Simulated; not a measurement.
# IrCl(PH3)3 (ClH₉IrP₃): a short trajectory

What does IrCl(PH3)3 (ClH₉IrP₃) do in its first 20 fs with a Langevin thermostat, with the temperature set to 1000 K?

The runs use an electronic-structure code, Gaussian basis; PBE/def2-SVP.

16 further runs of the same task are left out: 16 that didn't finish.

## Step 1: Structure used throughout

An earlier PBE-D4/def2-SVP relaxation fixed the geometry. Ir takes the def2 core potential; no spin-orbit term is included.

14 atoms, charge 0, spin multiplicity 1.

Atoms are counted from 1 here; the program's logs count them from 0.

Bond lengths: Ir1–Cl2 2.394 Å, Ir1–P3 2.282 Å, Ir1–P7 2.212 Å, Ir1–P11 2.291 Å, P3–H4 1.437 Å, P3–H5 1.432 Å, P3–H6 1.432 Å, P7–H8 1.443 Å, P7–H9 1.439 Å, P7–H10 1.444 Å, P11–H12 1.432 Å, P11–H13 1.431 Å, P11–H14 1.436 Å. Angles: Cl2–Ir1–P3 85.1°, Cl2–Ir1–P7 179.7°, Cl2–Ir1–P11 84.4°, P3–Ir1–P7 95.1°, P3–Ir1–P11 169.6°, P7–Ir1–P11 95.3°, Ir1–P3–H4 122.0°, Ir1–P3–H5 117.7°, Ir1–P3–H6 117.8°, H4–P3–H5 98.3°, H4–P3–H6 98.3°, H5–P3–H6 98.2°, Ir1–P7–H8 120.9°, Ir1–P7–H9 120.3°, Ir1–P7–H10 121.1°, H8–P7–H9 96.5°, H8–P7–H10 95.7°, H9–P7–H10 96.4° and more.

## Step 2: The run

Contents of in.yaml:

```yaml
crystal:
  periodic: [false, false, false]
  atoms:
    - {symbol: Ir, position_ang: [0.455737, 0.006234, -0.005762]}
    - {symbol: Cl, position_ang: [2.848707, 0.011892, -0.061558]}
    - {symbol: P, position_ang: [0.643091, 2.279934, -0.026986]}
    - {symbol: H, position_ang: [-0.509227, 3.138383, -0.011303]}
    - {symbol: H, position_ang: [1.331519, 2.879985, -1.129558]}
    - {symbol: H, position_ang: [1.377117, 2.900486, 1.034367]}
    - {symbol: P, position_ang: [-1.755849, -0.009099, 0.044848]}
    - {symbol: H, position_ang: [-2.514166, -0.711676, -0.961659]}
    - {symbol: H, position_ang: [-2.491576, 1.225715, -0.027546]}
    - {symbol: H, position_ang: [-2.471611, -0.556840, 1.172447]}
    - {symbol: P, position_ang: [0.682728, -2.273033, -0.006576]}
    - {symbol: H, position_ang: [1.407245, -2.858698, 1.080783]}
    - {symbol: H, position_ang: [1.425615, -2.851054, -1.084796]}
    - {symbol: H, position_ang: [-0.429341, -3.182229, -0.016701]}
basis:
  gaussian: {orbitals: def2-SVP}
hamiltonian: {xc: {name: PBE}}
md: {timestep: 1 fs, n_steps: 20, ensemble: nvt_langevin, temperature: 1000, initial_velocities: maxwell_boltzmann, friction: 0.01, seed: 962}
scf: {omitted_lower_state_checks: [starts]}
```

Started as:

```
dft run in.yaml --threads 4 --pin off --events-out ev --progress --plain --max-ram 8704MiB
```

What it wrote:

```text
Functional definition: PBE
  name "PBE"
  cite "Perdew, Burke & Ernzerhof, Phys. Rev. Lett. 77, 3865 (1996) doi:10.1103/PhysRevLett.77.3865"
  parent pbe
  parameter kappa = 0.804
  parameter beta = 0.06672455060314922
  exchange = pbe_x(kappa = kappa, mu = beta*pi^2/3)
  correlation = pbe_c(beta = beta)
these checks for a lower state are left out or cut short: starts
1632 factors; their error is unknown
mean field evaluation 1: about -43343.8900 eV, gradient 4.1e1 eV
mean field evaluation 2: about -43208.1616 eV, gradient 2.2e2 eV
mean field evaluation 4: about -43347.9667 eV, gradient 8.4e0 eV
mean field evaluation 8: about -43348.1481 eV, gradient 3.2e-1 eV
mean field evaluation 16: about -43348.1046 eV, gradient 4.3e-4 eV
mean field -43348.10456098 eV, -1593.0134602155 hartree, gradient 4.4e-5 eV, S^2 0.000000; 0 other end points of the search recorded, 0 dependent functions left out
the calculation of the forces begins
reference -43348.10460571 eV, -1593.0134618591 hartree; 44, 44 occupied and 105, 105 virtual orbitals, 1632 factors
md step     0: t =     0.00 fs  T =   928.6 K  F+E_penalty+E_count = -43348.10456098 eV  E_kin = 1.680380 eV  (28 SCF iters)
these checks for a lower state are left out or cut short: starts, cluster_reference, orbital_swaps, neighbouring_geometries, increment
1632 factors; their error is unknown
mean field -43348.02643549 eV, -1593.0105891565 hartree, gradient 1.8e-5 eV, S^2 0.000000; 0 other end points of the search recorded, 0 dependent functions left out
the calculation of the forces begins
reference -43348.02648025 eV, -1593.0105908014 hartree; 44, 44 occupied and 105, 105 virtual orbitals, 1632 factors
md step     1: t =     1.00 fs  T =   939.4 K  F+E_penalty+E_count = -43348.02643549 eV  E_kin = 1.699887 eV  (30 SCF iters)
these checks for a lower state are left out or cut short: starts, cluster_reference, orbital_swaps, neighbouring_geometries, increment
1632 factors; their error is unknown
mean field evaluation 32: about -43347.8438 eV, gradient 1.4e-5 eV
mean field -43347.84382792 eV, -1593.0038784523 hartree, gradient 1.4e-5 eV, S^2 0.000000; 0 other end points of the search recorded, 0 dependent functions left out
the calculation of the forces begins
reference -43347.84387263 eV, -1593.0038800953 hartree; 44, 44 occupied and 105, 105 virtual orbitals, 1632 factors
md step     2: t =     2.00 fs  T =   827.0 K  F+E_penalty+E_count = -43347.84382792 eV  E_kin = 1.496553 eV  (31 SCF iters)
these checks for a lower state are left out or cut short: starts, cluster_reference, orbital_swaps, neighbouring_geometries, increment
1632 factors; their error is unknown
mean field -43347.70072803 eV, -1592.9986196281 hartree, gradient 1.6e-5 eV, S^2 0.000000; 0 other end points of the search recorded, 0 dependent functions left out
the calculation of the forces begins
reference -43347.70077258 eV, -1592.9986212653 hartree; 44, 44 occupied and 105, 105 virtual orbitals, 1632 factors
md step     3: t =     3.00 fs  T =   794.1 K  F+E_penalty+E_count = -43347.70072803 eV  E_kin = 1.436998 eV  (31 SCF iters)
these checks for a lower state are left out or cut short: starts, cluster_reference, orbital_swaps, neighbouring_geometries, increment
1632 factors; their error is unknown
mean field -43347.65262805 eV, -1592.9968519867 hartree, gradient 1.6e-5 eV, S^2 0.000000; 0 other end points of the search recorded, 0 dependent functions left out
the calculation of the forces begins
reference -43347.65267238 eV, -1592.9968536155 hartree; 44, 44 occupied and 105, 105 virtual orbitals, 1632 factors
md step     4: t =     4.00 fs  T =   754.7 K  F+E_penalty+E_count = -43347.65262805 eV  E_kin = 1.365813 eV  (31 SCF iters)
these checks for a lower state are left out or cut short: starts, cluster_reference, orbital_swaps, neighbouring_geometries, increment
1632 factors; their error is unknown
mean field -43347.64065813 eV, -1592.9964121001 hartree, gradient 1.5e-5 eV, S^2 0.000000; 0 other end points of the search recorded, 0 dependent functions left out
the calculation of the forces begins
reference -43347.64070220 eV, -1592.9964137196 hartree; 44, 44 occupied and 105, 105 virtual orbitals, 1632 factors
md step     5: t =     5.00 fs  T =   718.8 K  F+E_penalty+E_count = -43347.64065813 eV  E_kin = 1.300713 eV  (31 SCF iters)
these checks for a lower state are left out or cut short: starts, cluster_reference, orbital_swaps, neighbouring_geometries, increment
1632 factors; their error is unknown
mean field -43347.61378619 eV, -1592.9954245745 hartree, gradient 1.6e-5 eV, S^2 0.000000; 0 other end points of the search recorded, 0 dependent functions left out
the calculation of the forces begins
reference -43347.61383003 eV, -1592.9954261856 hartree; 44, 44 occupied and 105, 105 virtual orbitals, 1632 factors
md step     6: t =     6.00 fs  T =   678.9 K  F+E_penalty+E_count = -43347.61378619 eV  E_kin = 1.228480 eV  (31 SCF iters)
these checks for a lower state are left out or cut short: starts, cluster_reference, orbital_swaps, neighbouring_geometries, increment
1632 factors; their error is unknown
mean field evaluation 64: about -43347.5394 eV, gradient 1.2e-1 eV
mean field -43347.53947624 eV, -1592.9926937344 hartree, gradient 1.6e-5 eV, S^2 0.000000; 0 other end points of the search recorded, 0 dependent functions left out
the calculation of the forces begins
reference -43347.53951990 eV, -1592.9926953389 hartree; 44, 44 occupied and 105, 105 virtual orbitals, 1632 factors
md step     7: t =     7.00 fs  T =   668.2 K  F+E_penalty+E_count = -43347.53947624 eV  E_kin = 1.209279 eV  (31 SCF iters)
these checks for a lower state are left out or cut short: starts, cluster_reference, orbital_swaps, neighbouring_geometries, increment
1632 factors; their error is unknown
mean field -43347.41301509 eV, -1592.9880463729 hartree, gradient 1.5e-5 eV, S^2 0.000000; 0 other end points of the search recorded, 0 dependent functions left out
the calculation of the forces begins
reference -43347.41305866 eV, -1592.9880479737 hartree; 44, 44 occupied and 105, 105 virtual orbitals, 1632 factors
md step     8: t =     8.00 fs  T =   647.6 K  F+E_penalty+E_count = -43347.41301509 eV  E_kin = 1.171991 eV  (30 SCF iters)
these checks for a lower state are left out or cut short: starts, cluster_reference, orbital_swaps, neighbouring_geometries, increment
1632 factors; their error is unknown
mean field -43347.28074630 eV, -1592.9831855844 hartree, gradient 1.2e-5 eV, S^2 0.000000; 0 other end points of the search recorded, 0 dependent functions left out
the calculation of the forces begins
reference -43347.28078987 eV, -1592.9831871856 hartree; 44, 44 occupied and 105, 105 virtual orbitals, 1632 factors
md step     9: t =     9.00 fs  T =   569.9 K  F+E_penalty+E_count = -43347.28074630 eV  E_kin = 1.031227 eV  (31 SCF iters)
these checks for a lower state are left out or cut short: starts, cluster_reference, orbital_swaps, neighbouring_geometries, increment
1632 factors; their error is unknown
mean field -43347.21869976 eV, -1592.9809054161 hartree, gradient 1.2e-5 eV, S^2 0.000000; 0 other end points of the search recorded, 0 dependent functions left out
the calculation of the forces begins
reference -43347.21874339 eV, -1592.9809070194 hartree; 44, 44 occupied and 105, 105 virtual orbitals, 1632 factors
md step    10: t =    10.00 fs  T =   529.7 K  F+E_penalty+E_count = -43347.21869976 eV  E_kin = 0.958635 eV  (31 SCF iters)
these checks for a lower state are left out or cut short: starts, cluster_reference, orbital_swaps, neighbouring_geometries, increment
1632 factors; their error is unknown
mean field evaluation 96: about -43347.2414 eV, gradient 1.0e-5 eV
mean field -43347.24139346 eV, -1592.9817393942 hartree, gradient 1.0e-5 eV, S^2 0.000000; 0 other end points of the search recorded, 0 dependent functions left out
the calculation of the forces begins
reference -43347.24143714 eV, -1592.9817409993 hartree; 44, 44 occupied and 105, 105 virtual orbitals, 1632 factors
md step    11: t =    11.00 fs  T =   542.6 K  F+E_penalty+E_count = -43347.24139346 eV  E_kin = 0.981869 eV  (31 SCF iters)
these checks for a lower state are left out or cut short: starts, cluster_reference, orbital_swaps, neighbouring_geometries, increment
1632 factors; their error is unknown
mean field -43347.31550020 eV, -1592.9844627668 hartree, gradient 1.0e-5 eV, S^2 0.000000; 0 other end points of the search recorded, 0 dependent functions left out
the calculation of the forces begins
reference -43347.31554392 eV, -1592.9844643733 hartree; 44, 44 occupied and 105, 105 virtual orbitals, 1632 factors
md step    12: t =    12.00 fs  T =   566.6 K  F+E_penalty+E_count = -43347.31550020 eV  E_kin = 1.025406 eV  (31 SCF iters)
these checks for a lower state are left out or cut short: starts, cluster_reference, orbital_swaps, neighbouring_geometries, increment
1632 factors; their error is unknown
mean field -43347.40767774 eV, -1592.9878502286 hartree, gradient 9.8e-6 eV, S^2 0.000000; 0 other end points of the search recorded, 0 dependent functions left out
the calculation of the forces begins
reference -43347.40772150 eV, -1592.9878518370 hartree; 44, 44 occupied and 105, 105 virtual orbitals, 1632 factors
md step    13: t =    13.00 fs  T =   602.6 K  F+E_penalty+E_count = -43347.40767774 eV  E_kin = 1.090532 eV  (30 SCF iters)
these checks for a lower state are left out or cut short: starts, cluster_reference, orbital_swaps, neighbouring_geometries, increment
1632 factors; their error is unknown
mean field -43347.47739438 eV, -1592.9904122681 hartree, gradient 1.1e-5 eV, S^2 0.000000; 0 other end points of the search recorded, 0 dependent functions left out
the calculation of the forces begins
reference -43347.47743824 eV, -1592.9904138797 hartree; 44, 44 occupied and 105, 105 virtual orbitals, 1632 factors
md step    14: t =    14.00 fs  T =   671.3 K  F+E_penalty+E_count = -43347.47739438 eV  E_kin = 1.214884 eV  (30 SCF iters)
these checks for a lower state are left out or cut short: starts, cluster_reference, orbital_swaps, neighbouring_geometries, increment
1632 factors; their error is unknown
mean field -43347.46202840 eV, -1592.9898475787 hartree, gradient 1.3e-5 eV, S^2 0.000000; 0 other end points of the search recorded, 0 dependent functions left out
the calculation of the forces begins
reference -43347.46207239 eV, -1592.9898491953 hartree; 44, 44 occupied and 105, 105 virtual orbitals, 1632 factors
md step    15: t =    15.00 fs  T =   666.5 K  F+E_penalty+E_count = -43347.46202840 eV  E_kin = 1.206047 eV  (30 SCF iters)
these checks for a lower state are left out or cut short: starts, cluster_reference, orbital_swaps, neighbouring_geometries, increment
1632 factors; their error is unknown
mean field evaluation 128: about -43347.3804 eV, gradient 3.7e-5 eV
mean field -43347.38044157 eV, -1592.9868493181 hartree, gradient 9.5e-6 eV, S^2 0.000000; 0 other end points of the search recorded, 0 dependent functions left out
the calculation of the forces begins
reference -43347.38048569 eV, -1592.9868509392 hartree; 44, 44 occupied and 105, 105 virtual orbitals, 1632 factors
md step    16: t =    16.00 fs  T =   678.1 K  F+E_penalty+E_count = -43347.38044157 eV  E_kin = 1.227072 eV  (30 SCF iters)
these checks for a lower state are left out or cut short: starts, cluster_reference, orbital_swaps, neighbouring_geometries, increment
1632 factors; their error is unknown
mean field -43347.30900601 eV, -1592.9842241095 hartree, gradient 8.9e-6 eV, S^2 0.000000; 0 other end points of the search recorded, 0 dependent functions left out
the calculation of the forces begins
reference -43347.30905018 eV, -1592.9842257328 hartree; 44, 44 occupied and 105, 105 virtual orbitals, 1632 factors
md step    17: t =    17.00 fs  T =   626.2 K  F+E_penalty+E_count = -43347.30900601 eV  E_kin = 1.133120 eV  (30 SCF iters)
these checks for a lower state are left out or cut short: starts, cluster_reference, orbital_swaps, neighbouring_geometries, increment
1632 factors; their error is unknown
mean field -43347.28025340 eV, -1592.9831674706 hartree, gradient 9.3e-6 eV, S^2 0.000000; 0 other end points of the search recorded, 0 dependent functions left out
the calculation of the forces begins
reference -43347.28029757 eV, -1592.9831690939 hartree; 44, 44 occupied and 105, 105 virtual orbitals, 1632 factors
these checks for a lower state are left out or cut short: starts
1632 factors; their error is unknown
mean field -43347.28025340 eV, -1592.9831674706 hartree, gradient 9.1e-6 eV, S^2 0.000000; 0 other end points of the search recorded, 0 dependent functions left out
the calculation of the forces begins
reference -43347.28029757 eV, -1592.9831690939 hartree; 44, 44 occupied and 105, 105 virtual orbitals, 1632 factors
md step    18: t =    18.00 fs  T =   580.3 K  F+E_penalty+E_count = -43347.28025340 eV  E_kin = 1.050056 eV  (13 SCF iters)
these checks for a lower state are left out or cut short: starts, cluster_reference, orbital_swaps, neighbouring_geometries, increment
1632 factors; their error is unknown
mean field -43347.28411338 eV, -1592.9833093223 hartree, gradient 1.0e-5 eV, S^2 0.000000; 0 other end points of the search recorded, 0 dependent functions left out
the calculation of the forces begins
reference -43347.28415748 eV, -1592.9833109428 hartree; 44, 44 occupied and 105, 105 virtual orbitals, 1632 factors
md step    19: t =    19.00 fs  T =   527.9 K  F+E_penalty+E_count = -43347.28411338 eV  E_kin = 0.955336 eV  (30 SCF iters)
these checks for a lower state are left out or cut short: starts, cluster_reference, orbital_swaps, neighbouring_geometries, increment
1632 factors; their error is unknown
mean field evaluation 160: about -43347.3069 eV, gradient 1.2e-5 eV
mean field -43347.30690561 eV, -1592.9841469214 hartree, gradient 1.2e-5 eV, S^2 0.000000; 0 other end points of the search recorded, 0 dependent functions left out
the calculation of the forces begins
reference -43347.30694961 eV, -1592.9841485383 hartree; 44, 44 occupied and 105, 105 virtual orbitals, 1632 factors
these checks for a lower state are left out or cut short: starts
1632 factors; their error is unknown
mean field -43347.30690561 eV, -1592.9841469214 hartree, gradient 1.2e-5 eV, S^2 0.000000; 0 other end points of the search recorded, 0 dependent functions left out
the calculation of the forces begins
reference -43347.30694961 eV, -1592.9841485383 hartree; 44, 44 occupied and 105, 105 virtual orbitals, 1632 factors
md step    20: t =    20.00 fs  T =   540.8 K  F+E_penalty+E_count = -43347.30690561 eV  E_kin = 0.978672 eV  (13 SCF iters)
Total energy: -43347.30694961 eV, -1592.9841485383 hartree
Atom 0 at     0.422953    -0.005952    -0.050726 Å, force     0.320285     0.209199     0.658675 eV/Å
Atom 1 at     2.877315     0.025216     0.002930 Å, force    -0.429064    -0.249088    -0.263874 eV/Å
Atom 2 at     0.701793     2.237965    -0.049592 Å, force    -0.286636     1.594742     1.349112 eV/Å
Atom 3 at    -0.173926     2.983380     0.885304 Å, force     0.124805    -0.306707    -0.758833 eV/Å
Atom 4 at     0.890558     3.349467    -0.978039 Å, force    -0.184568    -0.571640    -0.083869 eV/Å
Atom 5 at     1.835325     2.527420     0.756509 Å, force     0.350443     0.025187    -0.136909 eV/Å
Atom 6 at    -1.769554     0.045100     0.209780 Å, force    -1.917698    -0.321398    -0.587135 eV/Å
Atom 7 at    -2.576643    -0.774981    -0.729601 Å, force     0.319975     0.217424     0.616790 eV/Å
Atom 8 at    -2.561036     1.231963    -0.106856 Å, force     0.429064    -0.129154     0.205483 eV/Å
Atom 9 at    -2.616585    -0.274768     1.431882 Å, force     1.016561     0.104364    -0.825405 eV/Å
Atom 10 at     0.721297    -2.233308     0.155373 Å, force     0.173121    -0.871698     0.147179 eV/Å
Atom 11 at     1.621622    -2.680723     1.227971 Å, force     0.116922     0.255212    -1.027074 eV/Å
Atom 12 at     1.125060    -2.635245    -1.203324 Å, force     0.303129    -0.310717     1.005785 eV/Å
Atom 13 at    -0.175836    -3.327941     0.452621 Å, force    -0.336338     0.354272    -0.299924 eV/Å
Dipole moment:    -0.790012    -0.090385     0.095888 e Å
Checks for a lower state left out: starts
```

Run time: 53 s. Hardware: 4 threads of Arm Neoverse V1, shared host.

## Step 3: The trajectory

Step by step, with energies from the first frame:

| time (fs) | T (K) | potential (meV) | P3–H6 (Å) |
| --- | --- | --- | --- |
| 0.0 | 929 | 0.0 | 1.432 |
| 1.0 | 939 | 78.1 | 1.370 |
| 2.0 | 827 | 260.7 | 1.325 |
| 3.0 | 794 | 403.8 | 1.316 |
| 4.0 | 755 | 451.9 | 1.340 |
| 5.0 | 719 | 463.9 | 1.383 |
| 6.0 | 679 | 490.8 | 1.436 |
| 7.0 | 668 | 565.1 | 1.491 |
| 8.0 | 648 | 691.5 | 1.537 |
| 9.0 | 570 | 823.8 | 1.564 |
| 10.0 | 530 | 885.9 | 1.568 |
| 11.0 | 543 | 863.2 | 1.554 |
| 12.0 | 567 | 789.1 | 1.525 |
| 13.0 | 603 | 696.9 | 1.484 |
| 14.0 | 671 | 627.2 | 1.433 |
| 15.0 | 666 | 642.5 | 1.384 |
| 16.0 | 678 | 724.1 | 1.351 |
| 17.0 | 626 | 795.6 | 1.341 |
| 18.0 | 580 | 824.3 | 1.353 |
| 19.0 | 528 | 820.4 | 1.380 |
| 20.0 | 541 | 797.7 | 1.421 |

Positions (Å) and forces (eV/Å) at 20.0 fs:

```xyz
14

Ir    0.423   -0.006   -0.051    0.320    0.209    0.659
Cl    2.877    0.025    0.003   -0.429   -0.249   -0.264
P     0.702    2.238   -0.050   -0.287    1.595    1.349
H    -0.174    2.983    0.885    0.125   -0.307   -0.759
H     0.891    3.349   -0.978   -0.185   -0.572   -0.084
H     1.835    2.527    0.757    0.350    0.025   -0.137
P    -1.770    0.045    0.210   -1.918   -0.321   -0.587
H    -2.577   -0.775   -0.730    0.320    0.217    0.617
H    -2.561    1.232   -0.107    0.429   -0.129    0.205
H    -2.617   -0.275    1.432    1.017    0.104   -0.825
P     0.721   -2.233    0.155    0.173   -0.872    0.147
H     1.622   -2.681    1.228    0.117    0.255   -1.027
H     1.125   -2.635   -1.203    0.303   -0.311    1.006
H    -0.176   -3.328    0.453   -0.336    0.354   -0.300
```

## Step 4: Outcome

| quantity | value |
| --- | --- |
| length | 20 steps of 1.0 fs |
| temperature, first and last frame | 929, 541 K |
| temperature, second half | mean 594 K, from 528 to 678 K |
| swing of the potential | 886 meV |
| range of P3–H6 | 1.316 to 1.568 Å |

In words: From 929 K at the start the temperature swings between 528 and 939 K: with 14 atoms it has no steady value yet; starting near a minimum, about half of the kinetic energy flows into the potential. P3–H6 swings most, by 0.25 Å; no bond breaks. A run of 20 fs gives no averages.
